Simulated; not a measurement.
# MgSe: how the settings move a relaxation

Aim: see which settings change the result for MgSe, by how much, and at what cost.

Computed with an electronic-structure code (reference: DFT, PBEsol, PAW with the program's default frozen-core files, scalar-relativistic; relaxation of cell and atoms, unless a step's input says otherwise).

2 further runs of the same task are left out: 2 set aside as unsound or not needed. Runs told in other sessions of the task aren't counted.

## Step 1: The structure to begin with

Symmetry: P6_3mc, No. 186, hexagonal system. Conventional cell: a = 4.221 Å, b = 4.221 Å, c = 6.817 Å, α = 90.00°, β = 90.00°, γ = 120.00°. Around Mg (site symmetry 3m) lie 4 Se at 2.57 to 2.58 Å. Around Se (site symmetry 3m) lie 4 Mg at 2.57 to 2.58 Å.

As a file:

```cif
data_structure
_symmetry_space_group_name_H-M 'P 1'
_symmetry_Int_Tables_number 1
_cell_length_a 4.2215
_cell_length_b 4.2215
_cell_length_c 6.8167
_cell_angle_alpha 90.000
_cell_angle_beta 90.000
_cell_angle_gamma 120.000
_cell_volume 105.20
loop_
_atom_site_label
_atom_site_type_symbol
_atom_site_fract_x
_atom_site_fract_y
_atom_site_fract_z
_atom_site_occupancy
Mg1 Mg 0.66667 0.33333 0.49831 1
Mg2 Mg 0.33333 0.66667 0.99831 1
Se1 Se 0.66667 0.33333 0.87669 1
Se2 Se 0.33333 0.66667 0.37669 1
```

## Step 2: Reference

Contents of input.yaml:

```yaml
crystal:
  lattice:
    - [4.22146721333, 0.0, 0.0]
    - [-2.11073360667, 3.65589784799, 0.0]
    - [0.0, 0.0, 6.81671783]
  atoms:
    - { symbol: Mg, position: [0.666666666667, 0.333333333333, 0.49831224] }
    - { symbol: Mg, position: [0.333333333333, 0.666666666667, 0.99831224] }
    - { symbol: Se, position: [0.666666666667, 0.333333333333, 0.87668776] }
    - { symbol: Se, position: [0.333333333333, 0.666666666667, 0.37668776] }
kpoints:
  mp_grid: { grid: [8, 8, 6] }
scf:
  occupations: { method: fermi_dirac, width: 0.08 }
hamiltonian:
  xc: pbesol
  pseudopotentials: { kind: paw }
relax:
  f_tol: 0.002
  max_steps: 80
  cell: {}
output:
  forces: true
  stress: true
```

Command:

```bash
> dft run input.yaml --threads 1 --pin off --max-ram 3072MiB --backend cpu --events-out ev --progress --plain --runs-dir out
```

From the output:

```text
[...]
Basis set: ecut = 420 eV, 2033 PW (Γ), exchange–correlation on 60×60×96 points (8 copies of the dense FFT grid, shifted against one another)
[...]
k-points: 40 of 384 (time reversal used)
[...]
SCF iter   1: F=—  HF=-14677.393129 eV  |F-HF|=—  |Δ(HF+E_count)|=         —  Δρ=2.06e-3  dr2=6.71e-3  ethr=1.77e-3  ⟨swp⟩=6.2  Hψ=5578  notcnv=0
preconditioner: auto → Resta (q_TF=auto, 2.426 Å⁻¹)  ε∞=3.1  [insulator: Δε(μ)=2.501 eV  Ē_g=9.925 eV  σ=0.080 eV  W_gap=1.00  n_scr=22 (ndim 8)  ℏωp=14.5 eV  f_vac=0.117  D(μ)=0.00/eV (n_scr^D=0)  ε∞_Penn≈3.1]
SCF iter   2: F=—  HF=-14677.390260 eV  |F-HF|=—  |Δ(HF+E_count)|=   2.87e-3  Δρ=1.11e-3  dr2=1.74e-3  ethr=1.29e-5  ⟨swp⟩=2.5  Hψ=2262  notcnv=0
[...]
relax step   1: F+E_penalty+E_count = -14677.39015559 eV  Δ(F+E_penalty+E_count) = +0.000e0 eV  max|allowed force component| = 1.251e-2 eV/Å  Δτ_max = 0.0000 Å  P = -0.254 GPa  Ω = 105.204 Å³  (6 SCF iters, dr2 threshold 1.00e-7 eV, accepted)
[...]
Basis set: ecut = 420 eV, 2009 PW (Γ), exchange–correlation on 60×60×96 points (8 copies of the dense FFT grid, shifted against one another)
[...]
relax step   2: F+E_penalty+E_count = -14677.39079577 eV  Δ(F+E_penalty+E_count) = -6.402e-4 eV  max|allowed force component| = 6.184e-3 eV/Å  Δτ_max = 0.0026 Å  P = -0.007 GPa  Ω = 104.646 Å³  energy of the carried Pulay correction = +2.849e-5 eV  (4 SCF iter
[...]
relax step   3: F+E_penalty+E_count = -14677.39084107 eV  Δ(F+E_penalty+E_count) = -4.531e-5 eV  max|allowed force component| = 1.050e-3 eV/Å  Δτ_max = 0.0019 Å  P = +0.005 GPa  Ω = 104.613 Å³  energy of the carried Pulay correction = +3.018e-5 eV  (6 SCF iter
[...]
SCF iter   3: F=—  HF=-14677.390808 eV  |F-HF|=—  |Δ(HF+E_count)|=   1.68e-9  Δρ=6.98e-7  dr2=1.18e-10  ethr=1.45e-12  ⟨swp⟩=2.0  Hψ=1538  notcnv=0
SCF iter   4: F=-14677.390808 eV  HF=-14677.390808 eV  |F-HF|=1.82e-12  |Δ(HF+E_count)|=  2.67e-10  Δρ=6.59e-8  dr2=2.72e-12  ethr=1.00e-12  ⟨swp⟩=4.0  Hψ=4432  notcnv=0
[...]
relax step   4: F+E_penalty+E_count = -14677.39080846 eV  Δ(F+E_penalty+E_count) = +3.261e-5 eV  max|allowed force component| = 1.049e-3 eV/Å  Δτ_max = 0.0000 Å  P = +0.006 GPa  Ω = 104.613 Å³  stress off target by 9.19e-3 GPa  SCF on the basis re-selected at 
[...]
SCF converged after 4 iterations
Free energy (F): -14677.390808 eV
[...]
E sigma→0 (E₀):  -14677.390808 eV
Fermi energy:    5.562173 eV
[...]
  P = ⅓ Tr σ = 0.0055 GPa (0.055 kbar)
--- Relaxed structure (3 steps of the walk, 3 accepted, 1 SCFs on fresh bases) ---
[...]
```

It took 40 s on 1 thread of Arm Neoverse V1, shared host; peak memory 0.38 GiB.

## Step 3: A run with other settings

Changes to input.yaml since step 2:

```diff
@@ -11,5 +11,5 @@
 kpoints:
-  mp_grid: { grid: [8, 8, 6] }
+  mp_grid: { grid: [6, 6, 4] }
 scf:
-  occupations: { method: fermi_dirac, width: 0.08 }
+  occupations: { method: fixed }
 hamiltonian:
@@ -24 +24,3 @@
   stress: true
+magnetization:
+  spin_polarized: true
```

Command:

```bash
> dft run input.yaml --threads 1 --pin off --max-ram 3072MiB --backend cpu --events-out ev --progress --plain --runs-dir out
```

The log of the run:

```text
Engine: dft
Pseudopotentials: kind: paw
Pseudopotential: Mg, paw, valence charge 10, recommended cutoff 420 eV (normal), Mg.paw
Pseudopotential: Se, paw, valence charge 16, recommended cutoff 420 eV (normal), Se.paw
Functional definition: PBEsol
  exchange = pbesol_x
  correlation = pbesol_c
Crystal: 4 atoms, lattice volume = 105.204 Å³
Basis set: ecut = 420 eV, 2033 PW (Γ), exchange–correlation on 60×60×96 points (8 copies of the dense FFT grid, shifted against one another)
Bands: 32, of which v1, the nominal top of the filled ones, is band 26 counted from 1 (25 counted from 0)
Symmetry: 12 space group operations
Space group: P63mc (ITA 186), of the structure as read, at distance tolerance 4.7e-5 Å
k-points: 21 of 144 (time reversal used)
Non-local potential: Mg, projectors of the file, l = 0: 3, l = 1: 2, l = 2: 1
Non-local potential: Se, projectors of the file, l = 0: 2, l = 1: 2, l = 2: 3, l = 3: 1
PAW form: soft (Blöchl's): semilocal exchange-correlation on the pseudo side does not see the compensation charge
PAW frozen core: Mg, regenerated for the run's functional, and the local potential with it (the file was generated under x = pbe(κ = 0.804, μ = 0.2195149727645171), c = pbe(β = 0.06672455060314922))
PAW frozen core: Se, regenerated for the run's functional, and the local potential with it (the file was generated under x = pbe(κ = 0.804, μ = 0.2195149727645171), c = pbe(β = 0.06672455060314922))
PAW one-centre angular grid: Mg, 110 points (default); XC on 64 Gauss nodes
PAW one-centre angular grid: Se, 590 points (default); XC on 64 Gauss nodes
Initial density: superposition of atomic densities (chi_scale 0.1, normalization cell, long waves kept (reshape's long-wave potential 0.00 eV rms))
Initial wavefunctions: pseudopotential atomic-orbital guess
Functional: x = pbesol(κ = 0.804, μ = 0.12345679012345678), c = pbesol(β = 0.046)
iter 1 solved again at ethr=2.72e-3 eV; its pass at ethr=3.10e-3 eV (dr2=1.42e0 eV) is discarded
SCF iter   1: F=—  HF=-14677.890538 eV  |F-HF|=—  |Δ(HF+E_count)|=         —  Δρ=2.17e-2 (↑2.17e-2 ↓2.17e-2)  dr2=1.42e0  dr2_m=0.00e0  M=0.000 μB ∫|m|=0.000 μB  β_m=0.30  ethr=2.72e-3  ⟨swp⟩=1.0  Hψ=3422  notcnv=0  defer=39
preconditioner: auto → Resta (q_TF=auto, 2.426 Å⁻¹)  ε∞=3.2  [insulator: Δε(μ)=2.287 eV  Ē_g=9.796 eV  n_scr=22 (ndim 8)  ℏωp=14.5 eV  f_vac=0.039  ε∞_Penn≈3.2]
spin=Collinear: Resta preconditioning applied to the charge; magnetization (m = ρ↑ − ρ↓) channel mixes plain (no charge-response kernel on spin).
SCF iter   2: F=—  HF=-14677.598649 eV  |F-HF|=—  |Δ(HF+E_count)|=   2.92e-1  Δρ=1.50e-2 (↑1.50e-2 ↓1.50e-2)  dr2=7.12e-1  dr2_m=0.00e0  M=0.000 μB ∫|m|=0.000 μB  β_m=0.62  ethr=2.72e-3  ⟨swp⟩=2.0  Hψ=687  notcnv=0  defer=74
SCF iter   3: F=—  HF=-14677.388100 eV  |F-HF|=—  |Δ(HF+E_count)|=   2.11e-1  Δρ=2.23e-3 (↑2.23e-3 ↓2.23e-3)  dr2=2.53e-2  dr2_m=0.00e0  M=0.000 μB ∫|m|=0.000 μB  β_m=0.70  ethr=1.37e-3  ⟨swp⟩=2.7  Hψ=1034  notcnv=0  defer=75
SCF iter   4: F=—  HF=-14677.388114 eV  |F-HF|=—  |Δ(HF+E_count)|=   1.32e-5  Δρ=5.86e-4 (↑5.86e-4 ↓5.86e-4)  dr2=2.71e-3  dr2_m=0.00e0  M=0.000 μB ∫|m|=0.000 μB  β_m=0.70  ethr=4.87e-5  ⟨swp⟩=2.0  Hψ=1182  notcnv=0  defer=83
SCF iter   5: F=—  HF=-14677.388689 eV  |F-HF|=—  |Δ(HF+E_count)|=   5.76e-4  Δρ=2.81e-4 (↑2.81e-4 ↓2.81e-4)  dr2=3.47e-4  dr2_m=0.00e0  M=0.000 μB ∫|m|=0.000 μB  β_m=0.85  ethr=5.21e-6  ⟨swp⟩=2.0  Hψ=1182  notcnv=0  defer=83
SCF iter   6: F=—  HF=-14677.389128 eV  |F-HF|=—  |Δ(HF+E_count)|=   4.39e-4  Δρ=4.73e-5 (↑4.73e-5 ↓4.73e-5)  dr2=1.60e-5  dr2_m=0.00e0  M=0.000 μB ∫|m|=0.000 μB  β_m=0.93  ethr=6.68e-7  ⟨swp⟩=2.0  Hψ=824  notcnv=0  defer=83
SCF iter   7: F=—  HF=-14677.389141 eV  |F-HF|=—  |Δ(HF+E_count)|=   1.32e-5  Δρ=1.24e-5 (↑1.24e-5 ↓1.24e-5)  dr2=8.59e-7  dr2_m=0.00e0  M=0.000 μB ∫|m|=0.000 μB  β_m=0.96  ethr=3.08e-8  ⟨swp⟩=2.0  Hψ=850  notcnv=0  defer=51
SCF iter   8: F=-14677.389144 eV  HF=-14677.389144 eV  |F-HF|=2.56e-8  |Δ(HF+E_count)|=   2.33e-6  Δρ=1.77e-6 (↑1.77e-6 ↓1.77e-6)  dr2=1.61e-8  dr2_m=0.00e0  M=0.000 μB ∫|m|=0.000 μB  ethr=1.92e-10  ⟨swp⟩=4.9  Hψ=2085  notcnv=0
SCF 1 converged in 8 iterations: F = -14677.389144 eV  dr2 = 1.61e-8
relax step   1: F+E_penalty+E_count = -14677.38914382 eV  Δ(F+E_penalty+E_count) = +0.000e0 eV  max|allowed force component| = 1.268e-2 eV/Å  Δτ_max = 0.0000 Å  P = -0.251 GPa  Ω = 105.204 Å³  (8 SCF iters, dr2 threshold 1.00e-7 eV, accepted)
Crystal: 4 atoms, lattice volume = 104.651 Å³
Basis set: ecut = 420 eV, 2009 PW (Γ), exchange–correlation on 60×60×96 points (8 copies of the dense FFT grid, shifted against one another)
Initial density: handed on by an earlier stage of this run
Initial wavefunctions: those handed on with the density
iter 1 solved again at ethr=1.88e-7 eV; its pass at ethr=3.10e-3 eV (dr2=9.76e-5 eV) is discarded
SCF iter   1: F=—  HF=-14677.389824 eV  |F-HF|=—  |Δ(HF+E_count)|=         —  Δρ=1.77e-4 (↑1.77e-4 ↓1.77e-4)  dr2=9.86e-5  dr2_m=0.00e0  M=0.000 μB ∫|m|=0.000 μB  β_m=0.30  ethr=1.88e-7  ⟨swp⟩=2.1  Hψ=2816  notcnv=0  defer=83
preconditioner: auto → Resta (q_TF=auto, 2.428 Å⁻¹)  ε∞=3.1  [insulator: Δε(μ)=2.525 eV  Ē_g=9.968 eV  n_scr=22 (ndim 8)  ℏωp=14.5 eV  f_vac=0.102  ε∞_Penn≈3.1]
spin=Collinear: Resta preconditioning applied to the charge; magnetization (m = ρ↑ − ρ↓) channel mixes plain (no charge-response kernel on spin).
SCF iter   2: F=—  HF=-14677.389809 eV  |F-HF|=—  |Δ(HF+E_count)|=   1.50e-5  Δρ=1.27e-4 (↑1.27e-4 ↓1.27e-4)  dr2=5.39e-5  dr2_m=0.00e0  M=0.000 μB ∫|m|=0.000 μB  β_m=0.65  ethr=1.88e-7  ⟨swp⟩=1.0  Hψ=634  notcnv=0  defer=83
SCF iter   3: F=—  HF=-14677.389799 eV  |F-HF|=—  |Δ(HF+E_count)|=   1.02e-5  Δρ=1.66e-5 (↑1.66e-5 ↓1.66e-5)  dr2=2.05e-6  dr2_m=0.00e0  M=0.000 μB ∫|m|=0.000 μB  β_m=0.79  ethr=1.04e-7  ⟨swp⟩=2.0  Hψ=928  notcnv=0  defer=83
SCF iter   4: F=-14677.389799 eV  HF=-14677.389799 eV  |F-HF|=9.06e-8  |Δ(HF+E_count)|=   4.42e-7  Δρ=5.04e-6 (↑5.04e-6 ↓5.04e-6)  dr2=1.37e-7  dr2_m=0.00e0  M=0.000 μB ∫|m|=0.000 μB  ethr=4.55e-10  ⟨swp⟩=3.0  Hψ=2238  notcnv=0
SCF 2 converged in 4 iterations: F = -14677.389799 eV  dr2 = 1.37e-7
relax step   2: F+E_penalty+E_count = -14677.38979915 eV  Δ(F+E_penalty+E_count) = -6.553e-4 eV  max|allowed force component| = 6.395e-3 eV/Å  Δτ_max = 0.0028 Å  P = -0.007 GPa  Ω = 104.651 Å³  energy of the carried Pulay correction = +2.826e-5 eV  (4 SCF iters, dr2 threshold 2.37e-7 eV, accepted)
Crystal: 4 atoms, lattice volume = 104.616 Å³
iter 1 solved again at ethr=4.71e-8 eV; its pass at ethr=3.10e-3 eV (dr2=2.45e-5 eV) is discarded
SCF iter   1: F=—  HF=-14677.389853 eV  |F-HF|=—  |Δ(HF+E_count)|=         —  Δρ=1.10e-4 (↑1.10e-4 ↓1.10e-4)  dr2=2.46e-5  dr2_m=0.00e0  M=0.000 μB ∫|m|=0.000 μB  β_m=0.30  ethr=4.71e-8  ⟨swp⟩=2.0  Hψ=2771  notcnv=0  defer=83
preconditioner: auto → Resta (q_TF=auto, 2.428 Å⁻¹)  ε∞=3.1  [insulator: Δε(μ)=2.519 eV  Ē_g=9.971 eV  n_scr=22 (ndim 8)  ℏωp=14.5 eV  f_vac=0.104  ε∞_Penn≈3.1]
spin=Collinear: Resta preconditioning applied to the charge; magnetization (m = ρ↑ − ρ↓) channel mixes plain (no charge-response kernel on spin).
SCF iter   2: F=—  HF=-14677.389852 eV  |F-HF|=—  |Δ(HF+E_count)|=   1.11e-6  Δρ=7.80e-5 (↑7.80e-5 ↓7.80e-5)  dr2=1.25e-5  dr2_m=0.00e0  M=0.000 μB ∫|m|=0.000 μB  β_m=0.65  ethr=4.71e-8  ⟨swp⟩=1.0  Hψ=634  notcnv=0  defer=44
SCF iter   3: F=—  HF=-14677.389852 eV  |F-HF|=—  |Δ(HF+E_count)|=   2.13e-7  Δρ=7.84e-6 (↑7.84e-6 ↓7.84e-6)  dr2=3.54e-7  dr2_m=0.00e0  M=0.000 μB ∫|m|=0.000 μB  β_m=0.82  ethr=2.40e-8  ⟨swp⟩=2.0  Hψ=928  notcnv=0  defer=38
SCF iter   4: F=—  HF=-14677.389851 eV  |F-HF|=—  |Δ(HF+E_count)|=   8.64e-7  Δρ=1.62e-6 (↑1.62e-6 ↓1.62e-6)  dr2=1.57e-8  dr2_m=0.00e0  M=0.000 μB ∫|m|=0.000 μB  β_m=0.90  ethr=6.81e-10  ⟨swp⟩=2.0  Hψ=792  notcnv=0  defer=38
SCF iter   5: F=—  HF=-14677.389851 eV  |F-HF|=—  |Δ(HF+E_count)|=   1.40e-8  Δρ=6.21e-7 (↑6.21e-7 ↓6.21e-7)  dr2=2.05e-9  dr2_m=0.00e0  M=0.000 μB ∫|m|=0.000 μB  β_m=0.76  ethr=4.92e-12  ⟨swp⟩=4.0  Hψ=2383  notcnv=0
SCF iter   6: F=-14677.389851 eV  HF=-14677.389851 eV  |F-HF|=2.26e-10  |Δ(HF+E_count)|=   2.27e-9  Δρ=2.24e-7 (↑2.24e-7 ↓2.24e-7)  dr2=1.64e-10  dr2_m=0.00e0  M=0.000 μB ∫|m|=0.000 μB  ethr=3.95e-12  ⟨swp⟩=4.0  Hψ=2346  notcnv=0
SCF 3 converged in 6 iterations: F = -14677.389851 eV  dr2 = 1.64e-10
relax step   3: F+E_penalty+E_count = -14677.38985089 eV  Δ(F+E_penalty+E_count) = -5.173e-5 eV  max|allowed force component| = 1.006e-3 eV/Å  Δτ_max = 0.0020 Å  P = +0.006 GPa  Ω = 104.616 Å³  energy of the carried Pulay correction = +3.002e-5 eV  (6 SCF iters, dr2 threshold 2.56e-9 eV, accepted)
Initial wavefunctions: pseudopotential atomic-orbital guess (no wavefunctions were taken with the density)
iter 1 solved again at ethr=6.68e-8 eV; its pass at ethr=3.10e-3 eV (dr2=3.48e-5 eV) is discarded
SCF iter   1: F=—  HF=-14677.389816 eV  |F-HF|=—  |Δ(HF+E_count)|=         —  Δρ=1.67e-6 (↑1.67e-6 ↓1.67e-6)  dr2=1.62e-9  dr2_m=0.00e0  M=0.000 μB ∫|m|=0.000 μB  β_m=0.30  ethr=6.68e-8  ⟨swp⟩=4.0  Hψ=4256  notcnv=0  defer=83
eigensolver tolerance schedule: the retry pair's looser diagonalisation over-reported the residual by 21389.67 of it (diagonalisation noise at 0.86 of the residual, at the tolerance the schedule requests for it); recorded, not acted on — ethr = c·dr2/N_el stays at c = 1.0e-1
preconditioner: auto → Resta (q_TF=auto, 2.428 Å⁻¹)  ε∞=3.1  [insulator: Δε(μ)=2.519 eV  Ē_g=9.970 eV  n_scr=22 (ndim 8)  ℏωp=14.5 eV  f_vac=0.103  ε∞_Penn≈3.1]
spin=Collinear: Resta preconditioning applied to the charge; magnetization (m = ρ↑ − ρ↓) channel mixes plain (no charge-response kernel on spin).
SCF iter   2: F=—  HF=-14677.389815 eV  |F-HF|=—  |Δ(HF+E_count)|=   6.56e-7  Δρ=1.19e-6 (↑1.19e-6 ↓1.19e-6)  dr2=1.05e-9  dr2_m=0.00e0  M=0.000 μB ∫|m|=0.000 μB  β_m=0.45  ethr=3.12e-12  ⟨swp⟩=3.3  Hψ=1484  notcnv=0  defer=75
SCF iter   3: F=—  HF=-14677.389815 eV  |F-HF|=—  |Δ(HF+E_count)|=   2.93e-9  Δρ=4.60e-7 (↑4.60e-7 ↓4.60e-7)  dr2=2.04e-10  dr2_m=0.00e0  M=0.000 μB ∫|m|=0.000 μB  β_m=0.55  ethr=2.02e-12  ⟨swp⟩=2.0  Hψ=1138  notcnv=0  defer=75
SCF iter   4: F=-14677.389815 eV  HF=-14677.389815 eV  |F-HF|=3.64e-12  |Δ(HF+E_count)|=  4.84e-10  Δρ=8.61e-8 (↑8.61e-8 ↓8.61e-8)  dr2=1.37e-11  dr2_m=0.00e0  M=0.000 μB ∫|m|=0.000 μB  ethr=1.00e-12  ⟨swp⟩=3.0  Hψ=2460  notcnv=0
SCF 4 converged in 4 iterations: F = -14677.389815 eV  dr2 = 1.37e-11
relax step   4: F+E_penalty+E_count = -14677.38981526 eV  Δ(F+E_penalty+E_count) = +3.563e-5 eV  max|allowed force component| = 1.000e-3 eV/Å  Δτ_max = 0.0000 Å  P = +0.006 GPa  Ω = 104.616 Å³  stress off target by 9.33e-3 GPa  SCF on the basis re-selected at this cell (its energy is not comparable with the rows above)  (4 SCF iters)
basis re-selected at this cell: Δ(F+E_penalty+E_count) = +3.563e-5 eV, ΔP = +0.000 GPa vs the last step (what re-selecting the basis moved, of the pressure what is left beyond the Pulay correction that the steps carried, after the strain that the cell walked since its last selection, with what the two solves' SCF thresholds leave and, on support functions, any second-order correction that the steps lacked; it is no measure of the basis error at this ecutwfc). This SCF's stress stands 9.33e-3 GPa from its target on what of the cell is left free (relax.cell.stress_tol is 5.00e-2 GPa) and its largest allowed force component is 1.00e-3 eV/Å (relax.f_tol is 2.00e-3 eV/Å): within both
SCF converged after 4 iterations
Magnetization: 0.0000 μB (26.0000 up, 26.0000 down)
Absolute magnetization: 0.0000 μB (∫|ρ↑−ρ↓|)
Spin contamination: 0.0000 ħ² per cell (⟨S²⟩ above its minimum at these occupations)
Per-site moments (μB) at R_I (Å): [(0.0, 1.0598388779730736), (0.0, 1.0598388779730736), (0.0, 1.0598388779730736), (0.0, 1.0598388779730736)]
Free energy (F): -14677.389815 eV
Harris-Foulkes:  -14677.389815 eV  (|F-HF|=3.64e-12)
Internal energy: -14677.389815 eV  (E = F + TS)
E sigma→0 (E₀):  -14677.389815 eV
Fermi energy:    4.204897 eV
--- Per-component energies (eV) ---
  E_band       = -1546.271623
  E_kinetic    = 391.533734
  E_local      = -8823.518200  (includes V_loc(G=0)·N_el)
  E_nonlocal   = -995.101147
  E_hartree    = 3884.499961
  E_xc         = -265.471630
  E_vxc        = -272.516699  (∫ρ·V_xc dr)
  E_paw        = -4296.992198  (= ΣΔE_a)
  E_vpaw       = 384.331816  (= ΣTr[D̂ρ^β])
  E_aug_tail   = -0.001183  (compensation charges beyond the density's cutoff)
  E_ewald      = -4574.473777
  E_core_change = 2.134625  (= ΣΔE_core)
  E_smearing   = -0.000000  (= −TS)
  E_closure    = -0.000000  (closes the sum)
  Σ components = -14677.389815   (vs F -14677.389815, Δ=0.00e0)
--- Forces (eV/Å), atoms counted from 1 ---
  atom   1  Mg    -0.00000000     0.00000000    -0.00099989
  atom   2  Mg     0.00000000    -0.00000000    -0.00099989
  atom   3  Se    -0.00000000     0.00000000     0.00100075
  atom   4  Se     0.00000000    -0.00000000     0.00100075
  max |Σ_I F_I| component: 1.71e-6 eV/Å
--- Stress (GPa, compression-positive) ---
        0.009328      -0.000000       0.000000
       -0.000000       0.009328      -0.000000
        0.000000      -0.000000      -0.001691
  P = ⅓ Tr σ = 0.0057 GPa (0.057 kbar)
--- Relaxed structure (3 steps of the walk, 3 accepted, 1 SCFs on fresh bases) ---
  F+E_penalty+E_count = -14677.38981526 eV   max|allowed force component| = 1.000e-3 eV/Å   (the final SCF, on the basis selected at the relaxed cell)
  cell:  # Å, volume = 104.6163 Å³
    - [4.220094506058593, 2.88572193896186e-12, 1.2393523411690494e-18]
    - [-2.1100472530317957, 3.654709048616441, -6.292012407151624e-19]
    - [2.0012746220126405e-18, -1.7760265216992408e-20, 6.783040877663118]
  atoms:
    - { symbol: Mg, position: [0.6666666666666667, 0.3333333333333334, 0.49760844567245915] }
    - { symbol: Mg, position: [0.3333333333333334, 0.6666666666666669, 0.9976084456724592] }
    - { symbol: Se, position: [0.6666666666666667, 0.3333333333333334, 0.8773915543275411] }
    - { symbol: Se, position: [0.3333333333333334, 0.6666666666666669, 0.3773915543275409] }
```

It took 19 s on 1 thread of Arm Neoverse V1, shared host; peak memory 0.37 GiB.

## Step 4: Can this result be trusted?

This run ends as converged, with warnings (no starting moments). That alone doesn't make the input a sound one.

Fixed occupations are right only where a gap separates filled from empty bands at every k-point. This system has one (2.52 eV on the mesh), so they are sound here.

The occupations need no remedy; a run with other occupations serves as a check.

With the changed k-point mesh, smearing and spin polarisation the energy stays within 0.5 meV/atom: no moment was seeded, so none could form, and both runs end non-magnetic.

## Step 5: Comparison

```
                                                                     run     ending        energy change  pressure (GPa)  gap (eV)  force (eV/Å)  cycles  time
                                                               reference  converged                    0             0.0      2.52          0.00      20  40 s
1: mp_grid.grid [6, 6, 4], occupations.method fixed, spin_polarized true  converged  +0.2 meV/atom (σ→0)             0.0      2.52          0.00      22  19 s
```

With the changed k-point mesh, smearing and spin polarisation the energy stays within 0.5 meV/atom: no moment was seeded, so none could form, and both runs end non-magnetic.
